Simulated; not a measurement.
# C₂H₁₀Al₂S₂: single points with varied inputs, part 2 of 2

Gaussian basis; the settings change from run to run.

## Step 7: CAM-B3LYP/aug-cc-pVTZ

Options: charge +1, multiplicity 2, atoms shaken by 0.08 Å, finite nuclei.

Input file in.yaml:

```yaml
crystal:
  periodic: [false, false, false]
  atoms:
    - {symbol: C, position_ang: [0.326957, -2.867639, -0.181300]}
    - {symbol: Al, position_ang: [1.422782, -1.132512, 0.113701]}
    - {symbol: S, position_ang: [0.747082, 0.327079, -1.682977]}
    - {symbol: Al, position_ang: [0.306134, 1.953440, 0.222933]}
    - {symbol: C, position_ang: [-1.562454, 2.489003, 0.032099]}
    - {symbol: S, position_ang: [0.539231, 0.021355, 1.827997]}
    - {symbol: H, position_ang: [-0.822119, -2.603957, -0.267605]}
    - {symbol: H, position_ang: [0.647133, -3.364106, -0.936610]}
    - {symbol: H, position_ang: [0.550680, -3.603638, 0.635697]}
    - {symbol: H, position_ang: [3.213133, -1.176669, 0.281480]}
    - {symbol: H, position_ang: [-0.524894, 0.133151, -1.882575]}
    - {symbol: H, position_ang: [1.709978, 2.713677, 0.135732]}
    - {symbol: H, position_ang: [-1.566892, 3.023619, -0.802114]}
    - {symbol: H, position_ang: [-1.870111, 2.955202, 0.821507]}
    - {symbol: H, position_ang: [-2.197553, 1.562579, -0.056660]}
    - {symbol: H, position_ang: [-0.787325, -0.182188, 1.659206]}
basis:
  gaussian: {orbitals: aug-cc-pVTZ, nuclear_model: gaussian}
total_charge: 1
magnetization: {spin_polarized: true, initial_magnetization: 1}
hamiltonian: {xc: {name: CAM-B3LYP}}
```

Command:

```sh
dft run in.yaml --threads 4 --pin off --events-out ev --progress --plain --max-ram 11315MiB
```

Log:

```text
Functional definition: CAM-B3LYP
  name "CAM-B3LYP"
  cite "Yanai, Tew & Handy, Chem. Phys. Lett. 393, 51 (2004) doi:10.1016/j.cplett.2004.06.011"
  cite "Iikura, Tsuneda, Yanai & Hirao, J. Chem. Phys. 115, 3540 (2001) doi:10.1063/1.1383587"
  cite "Becke, Phys. Rev. A 38, 3098 (1988) doi:10.1103/PhysRevA.38.3098"
  cite "Lee, Yang & Parr, Phys. Rev. B 37, 785 (1988) doi:10.1103/PhysRevB.37.785"
  cite "Vosko, Wilk & Nusair, Can. J. Phys. 58, 1200 (1980) doi:10.1139/p80-159"
  parameter alpha = 0.19
  parameter beta = 0.46
  parameter omega = 0.33/bohr
  parameter ac = 0.81
  # Exact exchange under (alpha + beta erf(omega r))/r, Becke's under what is left of 1/r.
  exchange = (1 - alpha - beta)*b88_x + beta*b88_x_sr(omega) + alpha*exact_x + beta*exact_x_lr(omega)
  correlation = (1 - ac)*vwn5_c + ac*lyp_c
2436 factors; their error is unknown
996 factors; integrals over basis functions are off by at most 2.3e-5 eV
mean field evaluation 1: about -37076.7889 eV, gradient 6.4e1 eV
mean field evaluation 2: about -37069.6324 eV, gradient 6.5e1 eV
mean field evaluation 4: about -37095.3434 eV, gradient 4.1e0 eV
mean field evaluation 8: about -37095.6456 eV, gradient 1.4e0 eV
mean field evaluation 16: about -37096.1700 eV, gradient 1.7e-2 eV
mean field evaluation 32: about -37096.1514 eV, gradient 1.4e0 eV
mean field -37096.17003520 eV, -1363.2591041066 hartree, gradient 3.1e-5 eV, S^2 0.761127; 6 other end points of the search recorded, 0 dependent functions left out
reference -37096.17022357 eV, -1363.2591110288 hartree; 40, 39 occupied and 482, 483 virtual orbitals, 2436 factors
Total energy: -37096.17022357 eV, -1363.2591110288 hartree
```

Run time: 4.5 min. Hardware: 4 threads of Arm Neoverse V2, shared host; peak memory 4.2 GiB.

⟨S²⟩ 0.761.

## Step 8: rPW86-PBE/def2-mTZVP

Input file in.yaml:

```yaml
crystal:
  periodic: [false, false, false]
  atoms:
    - {symbol: C, position_ang: [0.314211, -2.820607, -0.111985]}
    - {symbol: Al, position_ang: [1.386017, -1.197773, 0.059846]}
    - {symbol: S, position_ang: [0.823690, 0.320338, -1.681616]}
    - {symbol: Al, position_ang: [0.346721, 1.794239, 0.122180]}
    - {symbol: C, position_ang: [-1.502313, 2.408470, -0.003055]}
    - {symbol: S, position_ang: [0.527799, 0.144507, 1.824872]}
    - {symbol: H, position_ang: [-0.756107, -2.606264, -0.191543]}
    - {symbol: H, position_ang: [0.601329, -3.388939, -1.001917]}
    - {symbol: H, position_ang: [0.453297, -3.476927, 0.752491]}
    - {symbol: H, position_ang: [2.960093, -1.103290, 0.197582]}
    - {symbol: H, position_ang: [-0.440954, -0.116153, -1.821973]}
    - {symbol: H, position_ang: [1.642187, 2.690639, 0.276608]}
    - {symbol: H, position_ang: [-1.640705, 3.065110, -0.867399]}
    - {symbol: H, position_ang: [-1.788819, 2.976933, 0.886991]}
    - {symbol: H, position_ang: [-2.210349, 1.580065, -0.104468]}
    - {symbol: H, position_ang: [-0.738798, -0.293147, 1.707686]}
basis:
  gaussian: {orbitals: def2-mTZVP}
hamiltonian: {xc: {name: rPW86-PBE}}
```

Launched as before.

Log:

```text
Functional definition: rPW86-PBE
  name "rPW86-PBE"
  cite "Murray, Lee & Langreth, J. Chem. Theory Comput. 5, 2754 (2009) doi:10.1021/ct900365q"
  cite "Perdew, Burke & Ernzerhof, Phys. Rev. Lett. 77, 3865 (1996) doi:10.1103/PhysRevLett.77.3865"
  parent pbe
  exchange = rpw86_x
  correlation = pbe_c
1722 factors; their error is unknown
mean field evaluation 1: about -37124.5430 eV, gradient 9.7e1 eV
mean field evaluation 2: about -37089.5798 eV, gradient 1.3e2 eV
mean field evaluation 4: about -37145.5852 eV, gradient 1.2e1 eV
mean field evaluation 8: about -37145.9727 eV, gradient 1.2e-1 eV
mean field evaluation 16: about -37145.8779 eV, gradient 2.6e-4 eV
mean field -37145.87787526 eV, -1365.0858335353 hartree, gradient 7.5e-5 eV, S^2 0.000000; 0 other end points of the search recorded, 0 dependent functions left out
reference -37145.87802804 eV, -1365.0858391502 hartree; 40, 40 occupied and 116, 116 virtual orbitals, 1722 factors
Total energy: -37145.87802804 eV, -1365.0858391502 hartree
```

It took 6 s on 4 threads of Arm Neoverse V2, shared host; peak memory 0.33 GiB.

## Step 9: BLYP/ANO-RCC-VTZP

Options: atoms shaken by 0.03 Å, finite nuclei, D3(BJ) with three-body dispersion, high accuracy.

Input file in.yaml:

```yaml
crystal:
  periodic: [false, false, false]
  atoms:
    - {symbol: C, position_ang: [0.342402, -2.842068, -0.083508]}
    - {symbol: Al, position_ang: [1.308633, -1.220018, 0.024107]}
    - {symbol: S, position_ang: [0.804465, 0.347460, -1.687002]}
    - {symbol: Al, position_ang: [0.307133, 1.798326, 0.124182]}
    - {symbol: C, position_ang: [-1.516839, 2.399477, -0.039032]}
    - {symbol: S, position_ang: [0.451436, 0.171423, 1.824271]}
    - {symbol: H, position_ang: [-0.733031, -2.633194, -0.234589]}
    - {symbol: H, position_ang: [0.602062, -3.375422, -0.970878]}
    - {symbol: H, position_ang: [0.441473, -3.523179, 0.731405]}
    - {symbol: H, position_ang: [2.987018, -1.077002, 0.237838]}
    - {symbol: H, position_ang: [-0.470383, -0.086962, -1.815053]}
    - {symbol: H, position_ang: [1.654588, 2.682262, 0.291028]}
    - {symbol: H, position_ang: [-1.630457, 3.064444, -0.856106]}
    - {symbol: H, position_ang: [-1.774943, 2.942463, 0.819726]}
    - {symbol: H, position_ang: [-2.194271, 1.592667, -0.136237]}
    - {symbol: H, position_ang: [-0.703476, -0.312558, 1.766556]}
basis:
  gaussian: {orbitals: ANO-RCC-VTZP, nuclear_model: gaussian}
hamiltonian: {xc: {name: BLYP}, dispersion: d3bjatm}
accuracy: high
output: {forces: true}
```

Same command.

Log:

```text
Functional definition: BLYP
  name "BLYP"
  cite "Becke, Phys. Rev. A 38, 3098 (1988) doi:10.1103/PhysRevA.38.3098"
  cite "Lee, Yang & Parr, Phys. Rev. B 37, 785 (1988) doi:10.1103/PhysRevB.37.785"
  parameter beta = 0.0042
  parameter a = 0.04918
  parameter b = 0.132
  parameter c = 0.2533
  parameter d = 0.349
  exchange = b88_x(beta = beta)
  correlation = lyp_c(a = a, b = b, c = c, d = d)
6464 factors; integrals over basis functions are off by at most 3.4e-9 eV
mean field evaluation 1: about -37167.4573 eV, gradient 1.0e2 eV
mean field evaluation 2: about -37125.9705 eV, gradient 1.4e2 eV
mean field evaluation 4: about -37189.9549 eV, gradient 1.4e1 eV
mean field evaluation 8: about -37190.4933 eV, gradient 9.7e-1 eV
mean field evaluation 16: about -37190.4960 eV, gradient 2.0e-4 eV
mean field -37190.49596547 eV, -1366.7255181076 hartree, gradient 8.9e-8 eV, S^2 0.000000; 0 other end points of the search recorded, 0 dependent functions left out
the calculation of the forces begins
reference -37190.49604523 eV, -1366.7255210387 hartree; 40, 40 occupied and 296, 296 virtual orbitals, 6464 factors
Total energy: -37191.56040763 eV, -1366.7646356353 hartree
Relativity: scalar
Atom 0 at     0.342402    -2.842068    -0.083508 Å, force    -1.369522     0.247913    -0.482343 eV/Å
Atom 1 at     1.308633    -1.220018     0.024107 Å, force     2.096033     0.961249     0.644369 eV/Å
Atom 2 at     0.804465     0.347460    -1.687002 Å, force     0.012056    -0.229509    -0.274923 eV/Å
Atom 3 at     0.307133     1.798326     0.124182 Å, force     0.801901     0.368037     0.096332 eV/Å
Atom 4 at    -1.516839     2.399477    -0.039032 Å, force     1.036320    -0.291847    -0.231458 eV/Å
Atom 5 at     0.451436     0.171423     1.824271 Å, force     3.039095     0.869750     0.326367 eV/Å
Atom 6 at    -0.733031    -2.633194    -0.234589 Å, force     0.047800    -0.020209     0.263900 eV/Å
Atom 7 at     0.602062    -3.375422    -0.970878 Å, force     0.484235    -0.584130    -0.898477 eV/Å
Atom 8 at     0.441473    -3.523179     0.731405 Å, force     0.117798    -0.492876     0.862050 eV/Å
Atom 9 at     2.987018    -1.077002     0.237838 Å, force    -1.138791    -0.106589    -0.207383 eV/Å
Atom 10 at    -0.470383    -0.086962    -1.815053 Å, force    -0.093284     0.015715    -0.100109 eV/Å
Atom 11 at     1.654588     2.682262     0.291028 Å, force    -0.408073    -0.216977    -0.028108 eV/Å
Atom 12 at    -1.630457     3.064444    -0.856106 Å, force    -0.205411     0.716020    -1.129347 eV/Å
Atom 13 at    -1.774943     2.942463     0.819726 Å, force    -0.512645     0.881267     1.535773 eV/Å
Atom 14 at    -2.194271     1.592667    -0.136237 Å, force    -0.896329    -1.008731    -0.199904 eV/Å
Atom 15 at    -0.703476    -0.312558     1.766556 Å, force    -3.011183    -1.109083    -0.176741 eV/Å
Dipole moment:    -0.591630    -0.208384    -0.112936 e Å
```

It took 7.2 min on 4 threads of Arm Neoverse V2, shared host; peak memory 5 GiB.

Largest force 3.214 eV/Å, dipole 3.06 D.

## Step 10: PBE-QIDH/ANO-RCC-VTZP

This run has charge +1, multiplicity 2, atoms shaken by 0.03 Å, high accuracy.

Input file in.yaml:

```yaml
crystal:
  periodic: [false, false, false]
  atoms:
    - {symbol: C, position_ang: [0.315183, -2.818082, -0.126171]}
    - {symbol: Al, position_ang: [1.421223, -1.172029, 0.073748]}
    - {symbol: S, position_ang: [0.805918, 0.372817, -1.701955]}
    - {symbol: Al, position_ang: [0.309063, 1.821849, 0.147475]}
    - {symbol: C, position_ang: [-1.505705, 2.388194, -0.018368]}
    - {symbol: S, position_ang: [0.486272, 0.131467, 1.824915]}
    - {symbol: H, position_ang: [-0.731492, -2.554449, -0.158046]}
    - {symbol: H, position_ang: [0.576627, -3.335463, -0.993768]}
    - {symbol: H, position_ang: [0.453345, -3.440288, 0.818929]}
    - {symbol: H, position_ang: [2.904482, -1.093561, 0.192117]}
    - {symbol: H, position_ang: [-0.483571, -0.134447, -1.881105]}
    - {symbol: H, position_ang: [1.634037, 2.686212, 0.257216]}
    - {symbol: H, position_ang: [-1.669057, 3.087620, -0.893956]}
    - {symbol: H, position_ang: [-1.686037, 3.006159, 0.879513]}
    - {symbol: H, position_ang: [-2.266023, 1.589022, -0.082536]}
    - {symbol: H, position_ang: [-0.739520, -0.302614, 1.719797]}
basis:
  gaussian: {orbitals: ANO-RCC-VTZP}
total_charge: 1
magnetization: {spin_polarized: true, initial_magnetization: 1}
hamiltonian: {xc: {name: PBE-QIDH}}
accuracy: high
```

The command is unchanged.

Log:

```text
Functional definition: PBE-QIDH
  name "PBE-QIDH"
  cite "Brémond, Sancho-García, Pérez-Jiménez & Adamo, J. Chem. Phys. 141, 031101 (2014) doi:10.1063/1.4890314"
  cite "Perdew, Burke & Ernzerhof, Phys. Rev. Lett. 77, 3865 (1996) doi:10.1103/PhysRevLett.77.3865"
  parameter a = 3^(-1/3)
  parameter c = 1/3
  exchange = (1 - a)*pbe_x + a*exact_x
  correlation = (1 - c)*pbe_c + c*(mp2_os + mp2_ss)
6474 factors; integrals over basis functions are off by at most 3.4e-9 eV
mean field evaluation 1: about -37136.9607 eV, gradient 4.3e1 eV
mean field evaluation 2: about -37137.0991 eV, gradient 4.3e1 eV
mean field evaluation 4: about -37146.0260 eV, gradient 7.8e0 eV
mean field evaluation 8: about -37146.6803 eV, gradient 1.2e0 eV
mean field evaluation 16: about -37146.8824 eV, gradient 4.4e-2 eV
mean field evaluation 32: about -37145.6313 eV, gradient 8.4e0 eV
mean field -37146.88252732 eV, -1365.1227538178 hartree, gradient 2.5e-8 eV, S^2 0.762270; 5 other end points of the search recorded, 0 dependent functions left out
22 core orbitals not correlated: weight in the atoms' cores, before any rotation towards them, 1.000 or more for the frozen orbitals, at most 0.000 for the correlated occupied ones
reference -37146.88252982 eV, -1365.1227539096 hartree; 18, 17 occupied and 296, 297 virtual orbitals, 6474 factors
second order -26.81102362 eV of doubles, -0.00000000 eV of singles
Total energy: -37155.81953769 eV, -1365.4511828912 hartree
Relativity: scalar
```

Run time: 4.7 min. Hardware: 4 threads of Arm Neoverse V2, shared host; peak memory 5.8 GiB.

⟨S²⟩ 0.762.

## Step 11: The runs in one table

```csv
level,charge,multiplicity,geometry,functions,energy (eV),time
rPW86-PBE/cc-pVTZ,0,1,relaxed,336,-37147.435,17 s
SVWN5/6-31G*,0,1,shaken,126,-36949.858,1.1 s
SVWN5/aug-cc-pVDZ,0,1,shaken,244,-36951.924,25 s
MP2/6-31++G**,0,1,relaxed,190,-37041.177,8.5 s
B2GP-PLYP/def2-TZVPP,0,1,relaxed,370,-37087.236,29 s
CAM-B3LYP/aug-cc-pVTZ,1,2,shaken,522,-37096.170,4.5 min
rPW86-PBE/def2-mTZVP,0,1,relaxed,156,-37145.878,6 s
BLYP/ANO-RCC-VTZP,0,1,shaken,336,-37191.560,7.2 min
PBE-QIDH/ANO-RCC-VTZP,1,2,shaken,336,-37155.820,4.7 min
```

## Step 12: Results

The summary covers parts 1 to 2.

| quantity | value |
| --- | --- |
| runs | 9 |
| quickest | SVWN5/6-31G*, 1.1 s |
| slowest | BLYP/ANO-RCC-VTZP, 7.2 min |
| spread of total energies, same state and geometry | 106.3 eV |
| dipole, same state and geometry | 2.60 to 2.75 D |

**Reading.** BLYP/ANO-RCC-VTZP took 377 times as long as SVWN5/6-31G*. The jobs differ in tasks and options as well as level. The totals spread over 106 eV; they can't be compared across methods or bases. At the PBE0-D4/def2-TZVP geometry and in the same state, the sound runs without point charges leave forces up to 0.47 eV/Å (rPW86-PBE/cc-pVTZ), against 4.3 eV/Å where the atoms were moved. At that geometry and state the dipole changes by 6 % between the lowest and highest value.
